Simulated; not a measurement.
**ClF₂H₃O₃Si₂: a spread of methods and bases**

How do the results and run time of ClF₂H₃O₃Si₂ respond when the settings are drawn wide?

Program: an electronic-structure code, Gaussian basis. Level of theory: the settings change from run to run. These are calculated values, not measurements.

## 1. The molecule

The geometry comes from an earlier relaxation with PBE0-D4 in a triple-zeta def2 set; it is a stationary point, not always the lowest conformer.

11 atoms, charge 0, spin multiplicity 1.

Atoms are counted from 1 here; the program's logs count them from 0.

Bond lengths: O1–Si2 1.621 Å, O1–H9 0.962 Å, Si2–Cl3 2.045 Å, Si2–O4 1.638 Å, Si2–H10 1.465 Å, O4–Si5 1.601 Å, Si5–O6 1.622 Å, Si5–F7 1.574 Å, Si5–F8 1.575 Å, O6–H11 0.958 Å. Angles: Si2–O1–H9 117.4°, O1–Si2–Cl3 111.3°, O1–Si2–O4 110.9°, O1–Si2–H10 108.6°, Cl3–Si2–O4 107.0°, Cl3–Si2–H10 109.4°, O4–Si2–H10 109.6°, Si2–O4–Si5 137.8°, O4–Si5–O6 107.5°, O4–Si5–F7 110.0°, O4–Si5–F8 111.3°, O6–Si5–F7 111.3°, O6–Si5–F8 110.8°, F7–Si5–F8 105.9°, Si5–O6–H11 119.8°.

## 2. wB97/aug-cc-pVTZ

Set apart from the defaults: unrestricted orbitals.

in.yaml reads:

```yaml
crystal:
  periodic: [false, false, false]
  atoms:
    - {symbol: O, position_ang: [-0.261774, -1.965719, -0.821393]}
    - {symbol: Si, position_ang: [-1.232817, -1.132561, 0.173519]}
    - {symbol: Cl, position_ang: [-0.979292, -1.712609, 2.117883]}
    - {symbol: O, position_ang: [-0.901775, 0.470238, 0.106078]}
    - {symbol: Si, position_ang: [0.388642, 1.410764, -0.010879]}
    - {symbol: O, position_ang: [1.658017, 0.458022, -0.344763]}
    - {symbol: F, position_ang: [0.169077, 2.488263, -1.137235]}
    - {symbol: F, position_ang: [0.629605, 2.219757, 1.318457]}
    - {symbol: H, position_ang: [0.676722, -1.757044, -0.800419]}
    - {symbol: H, position_ang: [-2.622692, -1.364835, -0.226859]}
    - {symbol: H, position_ang: [2.541586, 0.828822, -0.353688]}
basis:
  gaussian: {orbitals: aug-cc-pVTZ}
magnetization: {spin_polarized: true, initial_magnetization: 0}
hamiltonian: {xc: {name: wB97}}
output: {forces: true}
```

Launch:

```console
$ dft run in.yaml --threads 2 --pin off --events-out ev --progress --plain --max-ram 31744MiB --backend cuda --devices 0, --max-vram 18GiB
```

The program printed, cut to the lines that bear on the results:

```text
Functional definition: wB97
  name "wB97"
  cite "Chai & Head-Gordon, J. Chem. Phys. 128, 084106 (2008) doi:10.1063/1.2834918"
  cite "Becke, J. Chem. Phys. 107, 8554 (1997) doi:10.1063/1.475007"
[...]
  # The coefficients of nought are those of the uniform gas.
[...]
      + integral(e_c_pw_opposite_spin*poly(b97_u_opposite, 1, cos1, cos2, cos3, cos4))
2273 factors; their error is unknown
842 factors; integrals over basis functions are off by at most 4.0e-5 eV
[...]
mean field -39916.37548423 eV, -1466.8997427544 hartree, gradient 6.1e-5 eV, S^2 0.000000; 0 other end points of the search recorded, 0 dependent functions left out
[...]
reference -39916.37546470 eV, -1466.8997420368 hartree; 45, 45 occupied and 404, 404 virtual orbitals, 2273 factors
Total energy: -39916.37546470 eV, -1466.8997420368 hartree
Atom 0 at    -0.261774    -1.965719    -0.821393 Å, force     0.347459    -0.170528    -0.209155 eV/Å
Atom 1 at    -1.232817    -1.132561     0.173519 Å, force    -0.517837    -0.090459     0.140333 eV/Å
Atom 2 at    -0.979292    -1.712609     2.117883 Å, force     0.030356    -0.028519     0.079661 eV/Å
Atom 3 at    -0.901775     0.470238     0.106078 Å, force    -0.184390     0.065234     0.031735 eV/Å
Atom 4 at     0.388642     1.410764    -0.010879 Å, force    -0.130647    -0.241228    -0.017595 eV/Å
Atom 5 at     1.658017     0.458022    -0.344763 Å, force     0.387257    -0.206066    -0.078078 eV/Å
Atom 6 at     0.169077     2.488263    -1.137235 Å, force    -0.068388     0.449739    -0.470585 eV/Å
Atom 7 at     0.629605     2.219757     1.318457 Å, force     0.119279     0.334533     0.546491 eV/Å
Atom 8 at     0.676722    -1.757044    -0.800419 Å, force     0.001360    -0.041863    -0.039493 eV/Å
Atom 9 at    -2.622692    -1.364835    -0.226859 Å, force     0.011120    -0.013636     0.029388 eV/Å
Atom 10 at     2.541586     0.828822    -0.353688 Å, force     0.004431    -0.057207    -0.012702 eV/Å
Dipole moment:     0.453453     0.033464    -0.168635 e Å
```

It took 7.5 s on 1 × H100 (card shared with other runs) with 2 threads, shared host; peak host memory 1.2 GiB.

Largest force 0.655 eV/Å, dipole 2.33 D, ⟨S²⟩ 0.000.

## 3. r2SCAN/cc-pVDZ

Set apart from the defaults: multiplicity 3, atoms shaken by 0.08 Å.

in.yaml reads:

```yaml
crystal:
  periodic: [false, false, false]
  atoms:
    - {symbol: O, position_ang: [-0.209761, -1.857335, -0.838807]}
    - {symbol: Si, position_ang: [-1.306732, -1.166320, 0.119002]}
    - {symbol: Cl, position_ang: [-0.909351, -1.650741, 2.072337]}
    - {symbol: O, position_ang: [-0.897573, 0.551664, 0.240308]}
    - {symbol: Si, position_ang: [0.390097, 1.465452, 0.081235]}
    - {symbol: O, position_ang: [1.635389, 0.516476, -0.394165]}
    - {symbol: F, position_ang: [0.210155, 2.548642, -1.035728]}
    - {symbol: F, position_ang: [0.453291, 2.205440, 1.206032]}
    - {symbol: H, position_ang: [0.713547, -1.767673, -0.789079]}
    - {symbol: H, position_ang: [-2.652180, -1.426297, -0.220390]}
    - {symbol: H, position_ang: [2.683719, 0.816322, -0.391437]}
basis:
  gaussian: {orbitals: cc-pVDZ}
magnetization: {spin_polarized: true, initial_magnetization: 2}
hamiltonian: {xc: {name: r2SCAN}}
output: {forces: true}
```

Launch:

```console
$ dft run in.yaml --threads 2 --pin off --events-out ev --progress --plain --max-ram 31744MiB --backend cpu
```

The program printed, cut to the lines that bear on the results:

```text
Functional definition: r2SCAN
  name "r2SCAN"
  cite "Furness, Kaplan, Ning, Perdew & Sun, J. Phys. Chem. Lett. 11, 8208 (2020) doi:10.1021/acs.jpclett.0c02405"
  cite "Furness, Kaplan, Ning, Perdew & Sun, J. Phys. Chem. Lett. 11, 9248 (2020) doi:10.1021/acs.jpclett.0c03077"
  parent r2scan
[...]
1591 factors; their error is unknown
[...]
mean field -39893.97795062 eV, -1466.0766485759 hartree, gradient 1.5e-5 eV, S^2 2.005318; 10 other end points of the search recorded, 0 dependent functions left out
[...]
reference -39893.97796411 eV, -1466.0766490714 hartree; 46, 44 occupied and 93, 95 virtual orbitals, 1591 factors
Total energy: -39893.97796411 eV, -1466.0766490714 hartree
Atom 0 at    -0.209761    -1.857335    -0.838807 Å, force    -2.192202    -1.233339    -1.305915 eV/Å
Atom 1 at    -1.306732    -1.166320     0.119002 Å, force     2.136970     2.497491     1.085040 eV/Å
Atom 2 at    -0.909351    -1.650741     2.072337 Å, force    -0.159701    -0.399421     0.723595 eV/Å
Atom 3 at    -0.897573     0.551664     0.240308 Å, force    -3.528632    -3.145321    -0.240115 eV/Å
Atom 4 at     0.390097     1.465452     0.081235 Å, force    -1.543312    -9.177732   -14.346680 eV/Å
Atom 5 at     1.635389     0.516476    -0.394165 Å, force    -1.523065    -2.934379    -1.045265 eV/Å
Atom 6 at     0.210155     2.548642    -1.035728 Å, force    -0.269564     1.632626    -2.617777 eV/Å
Atom 7 at     0.453291     2.205440     1.206032 Å, force     1.739443    11.273744    17.847448 eV/Å
Atom 8 at     0.713547    -1.767673    -0.789079 Å, force     2.200757     0.469822     0.310828 eV/Å
Atom 9 at    -2.652180    -1.426297    -0.220390 Å, force    -1.223640    -0.205160    -0.529549 eV/Å
Atom 10 at     2.683719     0.816322    -0.391437 Å, force     4.362946     1.221669     0.118389 eV/Å
Dipole moment:    -0.578765    -0.427887     0.023723 e Å
```

Wall time 35 s (2 threads, shared host).

Largest force 21.181 eV/Å, dipole 3.46 D, ⟨S²⟩ 2.005.

## 4. wB97X-V/def2-SVPD

Set apart from the defaults: unrestricted orbitals, high accuracy.

in.yaml reads:

```yaml
crystal:
  periodic: [false, false, false]
  atoms:
    - {symbol: O, position_ang: [-0.261774, -1.965719, -0.821393]}
    - {symbol: Si, position_ang: [-1.232817, -1.132561, 0.173519]}
    - {symbol: Cl, position_ang: [-0.979292, -1.712609, 2.117883]}
    - {symbol: O, position_ang: [-0.901775, 0.470238, 0.106078]}
    - {symbol: Si, position_ang: [0.388642, 1.410764, -0.010879]}
    - {symbol: O, position_ang: [1.658017, 0.458022, -0.344763]}
    - {symbol: F, position_ang: [0.169077, 2.488263, -1.137235]}
    - {symbol: F, position_ang: [0.629605, 2.219757, 1.318457]}
    - {symbol: H, position_ang: [0.676722, -1.757044, -0.800419]}
    - {symbol: H, position_ang: [-2.622692, -1.364835, -0.226859]}
    - {symbol: H, position_ang: [2.541586, 0.828822, -0.353688]}
basis:
  gaussian: {orbitals: def2-SVPD}
magnetization: {spin_polarized: true, initial_magnetization: 0}
hamiltonian: {xc: {name: wB97X-V}}
accuracy: high
output: {forces: true}
```

Same command.

The program printed, cut to the lines that bear on the results:

```text
Functional definition: wB97X-V
  name "wB97X-V"
  cite "Mardirossian & Head-Gordon, Phys. Chem. Chem. Phys. 16, 9904 (2014) doi:10.1039/C3CP54374A"
  cite "Becke, J. Chem. Phys. 107, 8554 (1997) doi:10.1063/1.475007"
  cite "Vydrov & Van Voorhis, J. Chem. Phys. 133, 244103 (2010) doi:10.1063/1.3521275"
[...]
      + integral(e_c_pw_opposite_spin*poly(b97_u_opposite, cos0, cos1)) + vv10(b, c)
4104 factors; integrals over basis functions are off by at most 3.6e-9 eV
772 factors; integrals over basis functions are off by at most 2.3e-9 eV
[...]
mean field -39886.96488960 eV, -1465.8189233370 hartree, gradient 4.8e-8 eV, S^2 0.000000; 0 other end points of the search recorded, 0 dependent functions left out
[...]
reference -39886.96488936 eV, -1465.8189233281 hartree; 45, 45 occupied and 169, 169 virtual orbitals, 4104 factors
Total energy: -39886.96488936 eV, -1465.8189233281 hartree
[...]
Atom 1 at    -1.232817    -1.132561     0.173519 Å, force    -0.924232    -0.283425     0.153286 eV/Å
Atom 2 at    -0.979292    -1.712609     2.117883 Å, force     0.088696    -0.125491     0.436662 eV/Å
Atom 3 at    -0.901775     0.470238     0.106078 Å, force    -0.523058     0.331477     0.064942 eV/Å
Atom 4 at     0.388642     1.410764    -0.010879 Å, force    -0.028021    -0.664641    -0.084253 eV/Å
Atom 5 at     1.658017     0.458022    -0.344763 Å, force     0.550346    -0.516314    -0.144482 eV/Å
Atom 6 at     0.169077     2.488263    -1.137235 Å, force    -0.194847     1.012830    -1.040688 eV/Å
Atom 7 at     0.629605     2.219757     1.318457 Å, force     0.234818     0.758791     1.224416 eV/Å
Atom 8 at     0.676722    -1.757044    -0.800419 Å, force     0.213366    -0.021676    -0.070260 eV/Å
Atom 9 at    -2.622692    -1.364835    -0.226859 Å, force    -0.113589    -0.022152    -0.008424 eV/Å
Atom 10 at     2.541586     0.828822    -0.353688 Å, force     0.199913    -0.002440    -0.025319 eV/Å
Dipole moment:     0.465072     0.030181    -0.177055 e Å
```

It took 1.9 min on 2 threads, shared host; peak memory 3.1 GiB.

Largest force 1.465 eV/Å, dipole 2.39 D, ⟨S²⟩ 0.000.

## 5. PBE0-DH/def2-TZVP

Options: charge -1, multiplicity 2, high accuracy.

in.yaml, as its differences from that of step 4:

```diff
@@ -15,5 +15,6 @@
 basis:
-  gaussian: {orbitals: def2-SVPD}
-magnetization: {spin_polarized: true, initial_magnetization: 0}
-hamiltonian: {xc: {name: wB97X-V}}
+  gaussian: {orbitals: def2-TZVP}
+total_charge: -1
+magnetization: {spin_polarized: true, initial_magnetization: 1}
+hamiltonian: {xc: {name: PBE0-DH}}
 accuracy: high
```

Same command.

The program printed, cut to the lines that bear on the results:

```text
Functional definition: PBE0-DH
  name "PBE0-DH"
  cite "Brémond & Adamo, J. Chem. Phys. 135, 024106 (2011) doi:10.1063/1.3604569"
  cite "Perdew, Burke & Ernzerhof, Phys. Rev. Lett. 77, 3865 (1996) doi:10.1103/PhysRevLett.77.3865"
[...]
4912 factors; integrals over basis functions are off by at most 3.9e-8 eV
[...]
mean field -39886.65767238 eV, -1465.8076333125 hartree, gradient 8.4e-8 eV, S^2 0.751022; 4 other end points of the search recorded, 0 dependent functions left out
20 core orbitals not correlated: weight in the atoms' cores, before any rotation towards them, 1.000 or more for the frozen orbitals, at most 0.000 for the correlated occupied ones
reference -39886.65767477 eV, -1465.8076334002 hartree; 26, 25 occupied and 238, 239 virtual orbitals, 4912 factors
second order -53.56389628 eV of doubles, -0.00000000 eV of singles
[...]
Atom 1 at    -1.232817    -1.132561     0.173519 Å, force     1.262537     1.053955    -0.678630 eV/Å
Atom 2 at    -0.979292    -1.712609     2.117883 Å, force    -0.231982    -0.250188     0.375833 eV/Å
Atom 3 at    -0.901775     0.470238     0.106078 Å, force    -1.416819    -0.586575     0.248886 eV/Å
Atom 4 at     0.388642     1.410764    -0.010879 Å, force     2.412452    -0.592814    -0.440279 eV/Å
Atom 5 at     1.658017     0.458022    -0.344763 Å, force    -2.340998    -1.155763     0.041436 eV/Å
Atom 6 at     0.169077     2.488263    -1.137235 Å, force    -0.626509     0.484829    -0.263131 eV/Å
Atom 7 at     0.629605     2.219757     1.318457 Å, force    -0.505106     0.385363     0.527981 eV/Å
Atom 8 at     0.676722    -1.757044    -0.800419 Å, force     0.413874     0.408110     0.087398 eV/Å
Atom 9 at    -2.622692    -1.364835    -0.226859 Å, force    -0.133941    -0.137513     0.111749 eV/Å
Atom 10 at     2.541586     0.828822    -0.353688 Å, force     2.023609     0.921294    -0.037956 eV/Å
Dipole moment:    -1.170207    -0.481001     0.337536 e Å
```

Wall time 5 min (2 threads, shared host); peak memory 3.7 GiB.

Largest force 2.611 eV/Å, ⟨S²⟩ 0.751.

(Continued in part 2 of 2.)

Hardware used for the timed runs behind this: 2 threads (processor not recorded), plus one NVIDIA H100 GPU for one of the runs. Some GPUs were shared, and the program was a development build.
